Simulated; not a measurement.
# MoSCl₄: a spread of methods and bases

Aim: run MoSCl₄ under a spread of inputs, and see what each costs and gives.

Computed with an electronic-structure code, Gaussian basis. Level: the settings change from run to run.

1 further run of the same task is left out (for a known fault of the program). Runs told in other sessions of the task aren't counted.

## 1. The relaxed structure

The structure was relaxed beforehand with PBE0-D4 in a triple-zeta def2 set. Mo takes a core potential in def2 sets; no spin-orbit term is included.

SMILES `[S]=[Mo]([Cl])([Cl])([Cl])[Cl]`, 6 atoms, charge 0, spin multiplicity 1.

Atoms are counted from 1 here; the program's logs count them from 0.

Bond lengths: S1–Mo2 2.054 Å, Mo2–Cl3 2.277 Å, Mo2–Cl4 2.277 Å, Mo2–Cl5 2.277 Å, Mo2–Cl6 2.277 Å. Angles: S1–Mo2–Cl3 104.5°, S1–Mo2–Cl4 104.5°, S1–Mo2–Cl5 104.5°, S1–Mo2–Cl6 104.5°, Cl3–Mo2–Cl4 86.4°, Cl3–Mo2–Cl5 151.1°, Cl3–Mo2–Cl6 86.4°, Cl4–Mo2–Cl5 86.4°, Cl4–Mo2–Cl6 151.0°, Cl5–Mo2–Cl6 86.4°.

## 2. CCSD/def2-mTZVPP

This run has correlated electrons set to outside_noble_gas.

in.yaml

```yaml
crystal:
  periodic: [false, false, false]
  atoms:
    - {symbol: S, position_ang: [-2.076969, -0.097052, 0.145984]}
    - {symbol: Mo, position_ang: [-0.029866, -0.012199, -0.004969]}
    - {symbol: Cl, position_ang: [0.722962, -1.079337, 1.859908]}
    - {symbol: Cl, position_ang: [0.535934, -1.902190, -1.141212]}
    - {symbol: Cl, position_ang: [0.351391, 1.101956, -1.953456]}
    - {symbol: Cl, position_ang: [0.538648, 1.924822, 1.047645]}
basis:
  gaussian: {orbitals: def2-mTZVPP}
hamiltonian: {xc: {name: HF}}
correlation: {method: ccsd, electrons: outside_noble_gas}
```

Command:

```bash
> dft run in.yaml --threads 4 --pin off --events-out ev --progress --plain --max-ram 11315MiB
```

Standard output (excerpt; [...] marks lines left out):

```text
Functional definition: HF
  name "HF"
  cite "Fock, Z. Phys. 61, 126 (1930) doi:10.1007/BF01340294"
  parent pbe
[...]
1585 factors; integrals over basis functions are off by at most 2.5e-4 eV
[...]
mean field -62672.69277563 eV, -2303.1789784274 hartree, gradient 2.4e-6 eV, S^2 0.000000; 4 other end points of the search recorded, 0 dependent functions left out; unrestricted orbitals would lower it
29 core orbitals not correlated: weight in the atoms' cores, before any rotation towards them, 0.997 or more for the frozen orbitals, at most 0.002 for the correlated occupied ones
reference -62672.69277563 eV, -2303.1789784274 hartree; 20, 20 occupied and 119, 119 virtual orbitals, 1585 factors
second order -29.33603285 eV of doubles, -0.00000000 eV of singles
cycle   1  -26.38704291 eV  change     2.9e0 eV  update   3.4e-1
[...]
cycle  13  -28.41162864 eV  change   -4.2e-5 eV  update   1.3e-5
WARN: the results are in doubt because among natural orbitals full CI differs from the method by -0.189 eV
Total energy: -62701.10440427 eV, -2304.2230865219 hartree
In doubt: among natural orbitals full CI differs from the method by -0.189 eV
```

It took 32 s on 4 threads of Arm Neoverse V1, shared host; peak memory 1.4 GiB.

T1 0.022. The log holds a warning on this run.

## 3. r2SCAN/def2-mTZVPP

This run has unrestricted orbitals, D3(BJ) with three-body dispersion.

Edit in.yaml of step 2 so:

```diff
@@ -11,3 +11,4 @@
   gaussian: {orbitals: def2-mTZVPP}
-hamiltonian: {xc: {name: HF}}
-correlation: {method: ccsd, electrons: outside_noble_gas}
+magnetization: {spin_polarized: true, initial_magnetization: 0}
+hamiltonian: {xc: {name: r2SCAN}, dispersion: d3bjatm}
+output: {forces: true}
```

The command is unchanged.

Standard output (excerpt; [...] marks lines left out):

```text
Functional definition: r2SCAN
  name "r2SCAN"
  cite "Furness, Kaplan, Ning, Perdew & Sun, J. Phys. Chem. Lett. 11, 8208 (2020) doi:10.1021/acs.jpclett.0c02405"
  cite "Furness, Kaplan, Ning, Perdew & Sun, J. Phys. Chem. Lett. 11, 9248 (2020) doi:10.1021/acs.jpclett.0c03077"
  parent r2scan
[...]
1591 factors; their error is unknown
[...]
mean field -62786.49918541 eV, -2307.3612868462 hartree, gradient 4.5e-5 eV, S^2 0.000000; 1 other end points of the search recorded, 0 dependent functions left out
[...]
reference -62786.49920181 eV, -2307.3612874488 hartree; 49, 49 occupied and 119, 119 virtual orbitals, 1591 factors
Total energy: -62786.60921007 eV, -2307.3653301780 hartree
Atom 0 at    -2.076969    -0.097052     0.145984 Å, force    -1.289987    -0.053503     0.095057 eV/Å
Atom 1 at    -0.029866    -0.012199    -0.004969 Å, force     0.745793     0.030969    -0.054922 eV/Å
Atom 2 at     0.722962    -1.079337     1.859908 Å, force     0.185071    -0.282031     0.492813 eV/Å
Atom 3 at     0.535934    -1.902190    -1.141212 Å, force     0.135664    -0.499118    -0.298683 eV/Å
Atom 4 at     0.351391     1.101956    -1.953456 Å, force     0.087035     0.293313    -0.512877 eV/Å
Atom 5 at     0.538648     1.924822     1.047645 Å, force     0.136424     0.510371     0.278613 eV/Å
Dipole moment:    -0.291712    -0.012093     0.021506 e Å
```

Run time: 16 s. Hardware: 4 threads of Arm Neoverse V1, shared host.

Largest force 1.295 eV/Å, dipole 1.41 D, ⟨S²⟩ 0.000.

## 4. CAM-B3LYP/def2-TZVPD

Options: D3(BJ) dispersion, the search for lower states set to light.

Edit in.yaml of step 3 so:

```diff
@@ -10,5 +10,4 @@
 basis:
-  gaussian: {orbitals: def2-mTZVPP}
-magnetization: {spin_polarized: true, initial_magnetization: 0}
-hamiltonian: {xc: {name: r2SCAN}, dispersion: d3bjatm}
-output: {forces: true}
+  gaussian: {orbitals: def2-TZVPD}
+hamiltonian: {xc: {name: CAM-B3LYP}, dispersion: d3bj}
+scf: {lower_state_search: light}
```

Launched as before.

Standard output (excerpt; [...] marks lines left out):

```text
Functional definition: CAM-B3LYP
  name "CAM-B3LYP"
  cite "Yanai, Tew & Handy, Chem. Phys. Lett. 393, 51 (2004) doi:10.1016/j.cplett.2004.06.011"
  cite "Iikura, Tsuneda, Yanai & Hirao, J. Chem. Phys. 115, 3540 (2001) doi:10.1063/1.1383587"
  cite "Becke, Phys. Rev. A 38, 3098 (1988) doi:10.1103/PhysRevA.38.3098"
  cite "Lee, Yang & Parr, Phys. Rev. B 37, 785 (1988) doi:10.1103/PhysRevB.37.785"
  cite "Vosko, Wilk & Nusair, Can. J. Phys. 58, 1200 (1980) doi:10.1139/p80-159"
[...]
  # Exact exchange under (alpha + beta erf(omega r))/r, Becke's under what is left of 1/r.
[...]
1851 factors; their error is unknown
433 factors; integrals over basis functions are off by at most 3.1e-5 eV
[...]
mean field -62789.55106730 eV, -2307.4734414371 hartree, gradient 8.2e-5 eV, S^2 0.000000; 0 other end points of the search recorded, 0 dependent functions left out
reference -62789.55124529 eV, -2307.4734479781 hartree; 49, 49 occupied and 221, 221 virtual orbitals, 1851 factors
Total energy: -62789.96501615 eV, -2307.4886537768 hartree
```

It took 9 s on 4 threads of Arm Neoverse V1, shared host; peak memory 1.1 GiB.

## 5. PBEsol/def2-mTZVP

Edit in.yaml of step 4 so:

```diff
@@ -10,4 +10,3 @@
 basis:
-  gaussian: {orbitals: def2-TZVPD}
-hamiltonian: {xc: {name: CAM-B3LYP}, dispersion: d3bj}
-scf: {lower_state_search: light}
+  gaussian: {orbitals: def2-mTZVP}
+hamiltonian: {xc: {name: PBEsol}}
```

Same command.

Standard output:

```text
Functional definition: PBEsol
  name "PBEsol"
  cite "Perdew et al., Phys. Rev. Lett. 100, 136406 (2008) doi:10.1103/PhysRevLett.100.136406"
  cite "Perdew, Burke & Ernzerhof, Phys. Rev. Lett. 77, 3865 (1996) doi:10.1103/PhysRevLett.77.3865"
  parent pbesol
  exchange = pbesol_x
  correlation = pbesol_c
1437 factors; their error is unknown
mean field evaluation 1: about -62669.9495 eV, gradient 2.2e1 eV
mean field evaluation 2: about -62666.1877 eV, gradient 5.0e1 eV
mean field evaluation 4: about -62670.4513 eV, gradient 1.7e1 eV
mean field evaluation 8: about -62671.1887 eV, gradient 5.4e-2 eV
mean field evaluation 16: about -62671.1454 eV, gradient 7.6e-6 eV
mean field -62671.14537376 eV, -2303.1221124577 hartree, gradient 1.1e-5 eV, S^2 0.000000; 0 other end points of the search recorded, 0 dependent functions left out
reference -62671.14542934 eV, -2303.1221145002 hartree; 49, 49 occupied and 94, 94 virtual orbitals, 1437 factors
Total energy: -62671.14542934 eV, -2303.1221145002 hartree
```

Run time: 1.6 s. Hardware: 4 threads of Arm Neoverse V1, shared host.

## 6. LC-wPBE/def2-TZVPD

Edit in.yaml of step 5 so:

```diff
@@ -10,3 +10,4 @@
 basis:
-  gaussian: {orbitals: def2-mTZVP}
-hamiltonian: {xc: {name: PBEsol}}
+  gaussian: {orbitals: def2-TZVPD}
+hamiltonian: {xc: {name: LC-wPBE}}
+output: {forces: true}
```

Same command.

Standard output (excerpt; [...] marks lines left out):

```text
Functional definition: LC-wPBE
  name "LC-wPBE"
  cite "Vydrov & Scuseria, J. Chem. Phys. 125, 234109 (2006) doi:10.1063/1.2409292"
  cite "Heyd & Scuseria, J. Chem. Phys. 120, 7274 (2004) doi:10.1063/1.1668634"
  cite "Ernzerhof & Perdew, J. Chem. Phys. 109, 3313 (1998) doi:10.1063/1.476928"
  cite "Perdew, Burke & Ernzerhof, Phys. Rev. Lett. 77, 3865 (1996) doi:10.1103/PhysRevLett.77.3865"
  parent pbe
[...]
1721 factors; their error is unknown
551 factors; integrals over basis functions are off by at most 4.0e-5 eV
[...]
mean field -62771.90297425 eV, -2306.8248859798 hartree, gradient 5.3e-5 eV, S^2 0.000000; 0 other end points of the search recorded, 0 dependent functions left out
[...]
reference -62771.90297427 eV, -2306.8248859803 hartree; 49, 49 occupied and 221, 221 virtual orbitals, 1721 factors
Total energy: -62771.90297427 eV, -2306.8248859803 hartree
Atom 0 at    -2.076969    -0.097052     0.145984 Å, force     1.265360     0.052418    -0.093370 eV/Å
Atom 1 at    -0.029866    -0.012199    -0.004969 Å, force    -1.056236    -0.043727     0.077962 eV/Å
Atom 2 at     0.722962    -1.079337     1.859908 Å, force    -0.073070     0.120146    -0.210035 eV/Å
Atom 3 at     0.535934    -1.902190    -1.141212 Å, force    -0.052182     0.212395     0.126619 eV/Å
Atom 4 at     0.351391     1.101956    -1.953456 Å, force    -0.031428    -0.124473     0.217737 eV/Å
Atom 5 at     0.538648     1.924822     1.047645 Å, force    -0.052444    -0.216759    -0.118912 eV/Å
Dipole moment:    -0.394247    -0.016347     0.029069 e Å
```

It took 7.5 s on 4 threads of Arm Neoverse V1, shared host; peak memory 0.86 GiB.

Largest force 1.270 eV/Å, dipole 1.90 D.

## 7. BHLYP/def2-SVP

Set apart from the defaults: charge +1, multiplicity 2, D3(BJ) dispersion, high accuracy, the search for lower states set to full.

Edit in.yaml of step 6 so:

```diff
@@ -10,4 +10,8 @@
 basis:
-  gaussian: {orbitals: def2-TZVPD}
-hamiltonian: {xc: {name: LC-wPBE}}
+  gaussian: {orbitals: def2-SVP}
+total_charge: 1
+magnetization: {spin_polarized: true, initial_magnetization: 1}
+hamiltonian: {xc: {name: BHLYP}, dispersion: d3bj}
+accuracy: high
+scf: {lower_state_search: full}
 output: {forces: true}
```

Same command.

Standard output (excerpt; [...] marks lines left out):

```text
Functional definition: BHLYP
  name "BHLYP"
  cite "Becke, J. Chem. Phys. 98, 1372 (1993) doi:10.1063/1.464304"
  cite "Becke, Phys. Rev. A 38, 3098 (1988) doi:10.1103/PhysRevA.38.3098"
  cite "Lee, Yang & Parr, Phys. Rev. B 37, 785 (1988) doi:10.1103/PhysRevB.37.785"
[...]
2488 factors; integrals over basis functions are off by at most 3.4e-9 eV
[...]
mean field -62752.81192504 eV, -2306.1233028617 hartree, gradient 4.2e-8 eV, S^2 0.792470; 22 other end points of the search recorded, 0 dependent functions left out
[...]
reference -62752.81195716 eV, -2306.1233040420 hartree; 49, 48 occupied and 72, 73 virtual orbitals, 2488 factors
Total energy: -62753.55296644 eV, -2306.1505356306 hartree
Atom 0 at    -2.076969    -0.097052     0.145984 Å, force     1.036930     0.048962    -0.054216 eV/Å
Atom 1 at    -0.029866    -0.012199    -0.004969 Å, force    -1.781146    -0.663604    -2.051125 eV/Å
Atom 2 at     0.722962    -1.079337     1.859908 Å, force     0.398897     0.106576     0.713651 eV/Å
Atom 3 at     0.535934    -1.902190    -1.141212 Å, force    -0.019200     0.077412     0.372371 eV/Å
Atom 4 at     0.351391     1.101956    -1.953456 Å, force    -0.021602     0.118334     0.361343 eV/Å
Atom 5 at     0.538648     1.924822     1.047645 Å, force     0.386120     0.312320     0.657976 eV/Å
Dipole moment:    -0.262946     0.078145     0.348878 e Å
```

Run time: 4.7 min. Hardware: 4 threads of Arm Neoverse V1, shared host; peak memory 1.3 GiB.

Largest force 2.796 eV/Å, ⟨S²⟩ 0.792.

## 8. wB97M-V/def2-TZVPP

Edit in.yaml of step 7 so:

```diff
@@ -10,8 +10,4 @@
 basis:
-  gaussian: {orbitals: def2-SVP}
-total_charge: 1
-magnetization: {spin_polarized: true, initial_magnetization: 1}
-hamiltonian: {xc: {name: BHLYP}, dispersion: d3bj}
-accuracy: high
-scf: {lower_state_search: full}
+  gaussian: {orbitals: def2-TZVPP}
+hamiltonian: {xc: {name: wB97M-V}}
 output: {forces: true}
```

The command is unchanged.

Standard output (excerpt; [...] marks lines left out):

```text
Functional definition: wB97M-V
  name "wB97M-V"
  cite "Mardirossian & Head-Gordon, J. Chem. Phys. 144, 214110 (2016) doi:10.1063/1.4952647"
  cite "Becke, J. Chem. Phys. 107, 8554 (1997) doi:10.1063/1.475007"
  cite "Vydrov & Van Voorhis, J. Chem. Phys. 133, 244103 (2010) doi:10.1063/1.3521275"
  # Of w^i u^j: cxij and so on, Table III.
[...]
  gx(w, u) = 1 - cx + cx01*u + cx10*w
  gss(w, u) = css00 + css04*u^4 + css10*w + css20*w^2 + css43*w^4*u^3
  gos(w, u) = cos00 + cos10*w + (cos20 + cos21*u)*w^2 + (cos60 + cos61*u)*w^6
[...]
      + integral(e_c_pw_mod_opposite_spin*gos(b97_w_opposite, b97_u_opposite)) + vv10(b, c)
1857 factors; their error is unknown
273 factors; integrals over basis functions are off by at most 2.3e-5 eV
[...]
mean field -62783.83605411 eV, -2307.2634185759 hartree, gradient 5.4e-5 eV, S^2 0.000000; 0 other end points of the search recorded, 0 dependent functions left out
[...]
reference -62783.83612010 eV, -2307.2634210010 hartree; 49, 49 occupied and 217, 217 virtual orbitals, 1857 factors
Total energy: -62783.83612010 eV, -2307.2634210010 hartree
Atom 0 at    -2.076969    -0.097052     0.145984 Å, force     0.550126     0.022772    -0.040628 eV/Å
Atom 1 at    -0.029866    -0.012199    -0.004969 Å, force    -0.645375    -0.026698     0.047661 eV/Å
Atom 2 at     0.722962    -1.079337     1.859908 Å, force     0.027745    -0.021890     0.038178 eV/Å
Atom 3 at     0.535934    -1.902190    -1.141212 Å, force     0.023742    -0.039192    -0.024692 eV/Å
Atom 4 at     0.351391     1.101956    -1.953456 Å, force     0.019923     0.023871    -0.041695 eV/Å
Atom 5 at     0.538648     1.924822     1.047645 Å, force     0.023840     0.041138     0.021176 eV/Å
Dipole moment:    -0.390306    -0.016183     0.028778 e Å
```

It took 22 s on 4 threads of Arm Neoverse V1, shared host; peak memory 1.5 GiB.

Largest force 0.648 eV/Å, dipole 1.88 D.

## 9. The runs in one table

```csv
level,charge,multiplicity,geometry,functions,energy (eV),time
CCSD/def2-mTZVPP,0,1,relaxed,168,-62701.104,32 s
r2SCAN/def2-mTZVPP,0,1,relaxed,168,-62786.609,16 s
CAM-B3LYP/def2-TZVPD,0,1,relaxed,270,-62789.965,9 s
PBEsol/def2-mTZVP,0,1,relaxed,143,-62671.145,1.6 s
LC-wPBE/def2-TZVPD,0,1,relaxed,270,-62771.903,7.5 s
BHLYP/def2-SVP,1,2,relaxed,121,-62753.553,4.7 min
wB97M-V/def2-TZVPP,0,1,relaxed,266,-62783.836,22 s
```

## 10. What came out

| quantity | value |
| --- | --- |
| runs | 7 |
| quickest | PBEsol/def2-mTZVP, 1.6 s |
| slowest | BHLYP/def2-SVP, 4.7 min |
| spread of total energies, same state and geometry | 118.8 eV |
| dipole, same state and geometry | 1.41 to 1.90 D |

BHLYP/def2-SVP took 182 times as long as PBEsol/def2-mTZVP. The jobs differ in tasks and options as well as level. Total energies at one charge and spin differ by 119 eV between levels, so only differences within one level mean anything. At the PBE0-D4/def2-TZVP geometry and in the same state, the sound runs without point charges leave forces up to 1.29 eV/Å (r2SCAN/def2-mTZVPP). At that geometry and state the dipole changes by 35 % between the lowest and highest value.
